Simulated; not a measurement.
# An interface of Au on InP, part 2 of 2

Aim: for InP, build the interface, and read its line-up and energy.

DFT PBE, scalar-relativistic, plane waves, PAW. Earlier steps stand in the parts before.

### 4 The substrate alone at its places in the stack

The COD entry's cell or inner coordinates are ideal or old and differ from later refinements, so a difference from it is no clean test against experiment.

Contents of input.yaml:

```yaml
crystal:
  lattice:
    - [4.2144047926, 0.0, 0.0]
    - [0.0, 4.2144047926, 0.0]
    - [0.0, 0.0, 29.362766475]
  atoms:
    - { symbol: P, position: [-0.2481291752, 0.5, 0.2691349654] }
    - { symbol: In, position: [0.2519768805, 0.5, 0.3180554454] }
    - { symbol: P, position: [0.252070695, 0.0, 0.3714239163] }
    - { symbol: In, position: [-0.2478064263, 0.0, 0.4202739127] }
    - { symbol: P, position: [-0.2473440961, 0.5, 0.472829555] }
    - { symbol: In, position: [0.2525441724, 0.5, 0.5242832553] }
basis:
  ecutwfc: 420
kpoints:
  mp_grid: { grid: [8, 8, 1] }
hamiltonian:
  xc: pbe
scf:
  occupations: { method: gaussian, width: 0.1 }
output:
  forces: true
  stress: true
  eigenvalues: true
efield:
  axis: 3
  dipole_correction: true
  ramp_width: 0.04
```

Run with:

```
> dft run input.yaml --threads 4 --pin off --max-ram 10240MiB --backend cpu --events-out ev --progress --plain --runs-dir out
```

Log (excerpt; [...] marks lines left out):

```text
Warning: RAYON_NUM_THREADS=4 ignored (pool sized by the plan → 4); use --threads N
[...]
Pseudopotentials: kind: paw
Pseudopotential: P, paw, valence charge 5, recommended cutoff 420 eV (normal), P.paw
Pseudopotential: In, paw, valence charge 13, recommended cutoff 420 eV (normal), In.paw
Functional definition: PBE
[...]
Crystal: 6 atoms, lattice volume = 521.518 Å³
Basis set: ecut = 420 eV, 10047 PW (Γ), exchange–correlation on 60×60×400 points (8 copies of the dense FFT grid, shifted against one another)
Bands: 33, of which v1, the nominal top of the filled ones, is band 27 counted from 1 (26 counted from 0)
Symmetry: 2 space group operations
Space group: Pm (ITA 6), of the structure as read, at distance tolerance 8.0e-5 Å
k-points: 25 of 64 (time reversal used)
[...]
Free energy (F): -19058.689794 eV
[...]
E sigma→0 (E₀):  -19058.675723 eV
Entropy (-TS):   -0.028142 eV (-4.690 meV/atom)
Fermi energy:    -1.667935 eV
Dipole field:    D = 0.059185 V/Å  (p = 0.170575 e·Å, saw-weighted, corrected)
Work function:   Φ+ = 4.3712 eV   Φ− = 6.1090 eV
Levels:          The Fermi level and band energies are counted from a zero that moves with the ramp; work functions are not
[...]
--- Forces (eV/Å), atoms counted from 1 ---
  atom   1  P      0.00365580     0.00000000     0.09828775
  atom   2  In    -0.00302714     0.00000000    -0.12383044
  atom   3  P      0.00406596     0.00000000     0.03538660
  atom   4  In    -0.00354828     0.00000000    -0.05397113
  atom   5  P     -0.00428536     0.00000000    -0.09602408
  atom   6  In     0.00313574     0.00000000     0.14014477
[...]
--- Stress (GPa, compression-positive) ---
        0.069473       0.000000      -0.003077
        0.000000      -0.488406       0.000000
       -0.003077       0.000000       0.050545
  P = ⅓ Tr σ = -0.1228 GPa (-1.228 kbar)
--- Band table (eV; the first three rows and the last of 25) ---
[...]
```

It took 26 s on 4 threads of Intel Xeon at 2.50GHz (Skylake/Cascade Lake), shared host; peak memory 0.91 GiB.

This gives work function 4.37 eV (top face), 6.11 eV (bottom face); dipole along +c 0.171 e·Å per cell.

### 5 The film alone at its places in the stack

Contents of input.yaml:

```yaml
crystal:
  lattice:
    - [4.2144047926, 0.0, 0.0]
    - [0.0, 4.2144047926, 0.0]
    - [0.0, 0.0, 29.362766475]
  atoms:
    - { symbol: Au, position: [0.2523027258, 0.0, 0.5894282855] }
    - { symbol: Au, position: [0.7527168112, 0.5, 0.594550362] }
    - { symbol: Au, position: [0.7518323127, 0.0, 0.6627641859] }
    - { symbol: Au, position: [0.2525319668, 0.5, 0.6624004339] }
    - { symbol: Au, position: [0.2515050051, 0.0, 0.7308847128] }
    - { symbol: Au, position: [0.7526288194, 0.5, 0.7300628032] }
basis:
  ecutwfc: 420
kpoints:
  mp_grid: { grid: [8, 8, 1] }
hamiltonian:
  xc: pbe
scf:
  occupations: { method: gaussian, width: 0.1 }
output:
  forces: true
  stress: true
  eigenvalues: true
  write_density: true
  write_potential: true
  elf: true
  volumetric_format: npy
efield:
  axis: 3
  dipole_correction: true
  ramp_width: 0.04
```

Run with:

```
> dft run input.yaml --threads 4 --pin off --max-ram 10240MiB --backend cpu --events-out ev --progress --plain --runs-dir out
```

Log (excerpt; [...] marks lines left out):

```text
Warning: RAYON_NUM_THREADS=4 ignored (pool sized by the plan → 4); use --threads N
[...]
Pseudopotentials: kind: paw
Pseudopotential: Au, paw, valence charge 19, recommended cutoff 420 eV (normal), Au.paw
Functional definition: PBE
[...]
Crystal: 6 atoms, lattice volume = 521.518 Å³
Basis set: ecut = 420 eV, 10047 PW (Γ), exchange–correlation on 60×60×400 points (8 copies of the dense FFT grid, shifted against one another)
Bands: 69, of which v1, the nominal top of the filled ones, is band 57 counted from 1 (56 counted from 0)
Symmetry: 2 space group operations
Space group: Pm (ITA 6), of the structure as read, at distance tolerance 8.0e-5 Å
k-points: 25 of 64 (time reversal used)
[...]
SCF iter   1: F=—  HF=-78893.836710 eV  |F-HF|=—  |Δ(HF+E_count)|=         —  Δρ=1.90e-3  dr2=1.09e-1  ethr=1.77e-3  p=0.004 e·Å  D=1.52e-3 V/Å  ΔV_dip=-0.04 eV  dr2_dipole=4.05e-5  V_vac-E_F(+/−)=4.84/4.88 eV  ⟨swp⟩=8.9  Hψ=7598  notcnv=0  defer=33
[...]
WARN: The output density's exchange-correlation potential varies sharply where the density is thin. Do not read a vacuum level from v_tot or v_xc, or from such a field of the output density. On a cell that repeats whose density bears no net charge and no dipole along the vacuum's axis use [...]
SCF converged after 8 iterations
Free energy (F): -78893.842638 eV
[...]
E sigma→0 (E₀):  -78893.834742 eV
Entropy (-TS):   -0.015790 eV (-2.632 meV/atom)
Fermi energy:    -0.091921 eV
Dipole field:    D = 0.001383 V/Å  (p = 0.003986 e·Å, saw-weighted, corrected)
Work function:   Φ+ = 5.0549 eV   Φ− = 5.0955 eV
Levels:          The Fermi level and band energies are counted from a zero that moves with the ramp; work functions are not
[...]
--- Forces (eV/Å), atoms counted from 1 ---
  atom   1  Au    -0.00026086     0.00000000     0.50967778
  atom   2  Au    -0.00139979     0.00000000     0.04152753
  atom   3  Au     0.00258099     0.00000000    -0.25006961
  atom   4  Au    -0.00190324     0.00000000    -0.21067637
  atom   5  Au     0.00657883     0.00000000    -0.06413629
  atom   6  Au    -0.00559548     0.00000000    -0.02630596
[...]
--- Stress (GPa, compression-positive) ---
       -1.851032       0.000000       0.001686
        0.000000      -1.855443       0.000000
        0.001686       0.000000      -0.417503
  P = ⅓ Tr σ = -1.3747 GPa (-13.747 kbar)
--- Band table (eV; the first three rows and the last of 25) ---
[...]
```

Run time: 64 s. Hardware: 4 threads of Intel Xeon at 2.50GHz (Skylake/Cascade Lake), shared host; peak memory 1.4 GiB.

From the log: work function 5.05 eV (top face), 5.10 eV (bottom face).

### 6 What the interface gives

| quantity | value |
| --- | --- |
| distance across the interface | 1.91 Å |
| slope of the mean potential in base and film | -0.139, -0.222 eV/Å |
| excess energy, interface and two free faces | 3.16 J/m² |
| work of separation, rigid parts | 1.78 J/m² |

### 7 Outcome

This closing draws on all 2 parts.

| quantity | value |
| --- | --- |
| excess energy, interface and two free faces (shift (0.5, 0.5)) | 3.16 J/m² |
| work of separation, rigid parts (shift (0.5, 0.5)) | 1.78 J/m² |

In words: The mean potential slopes too steeply across these thin layers for an offset or barrier to be read. Against the base's bulk and the strained film's bulk the cell costs 3.16 J/m² for the interface and two free faces. Pulling the frozen parts apart takes 1.78 J/m². Spin-orbit coupling is left out for Au.
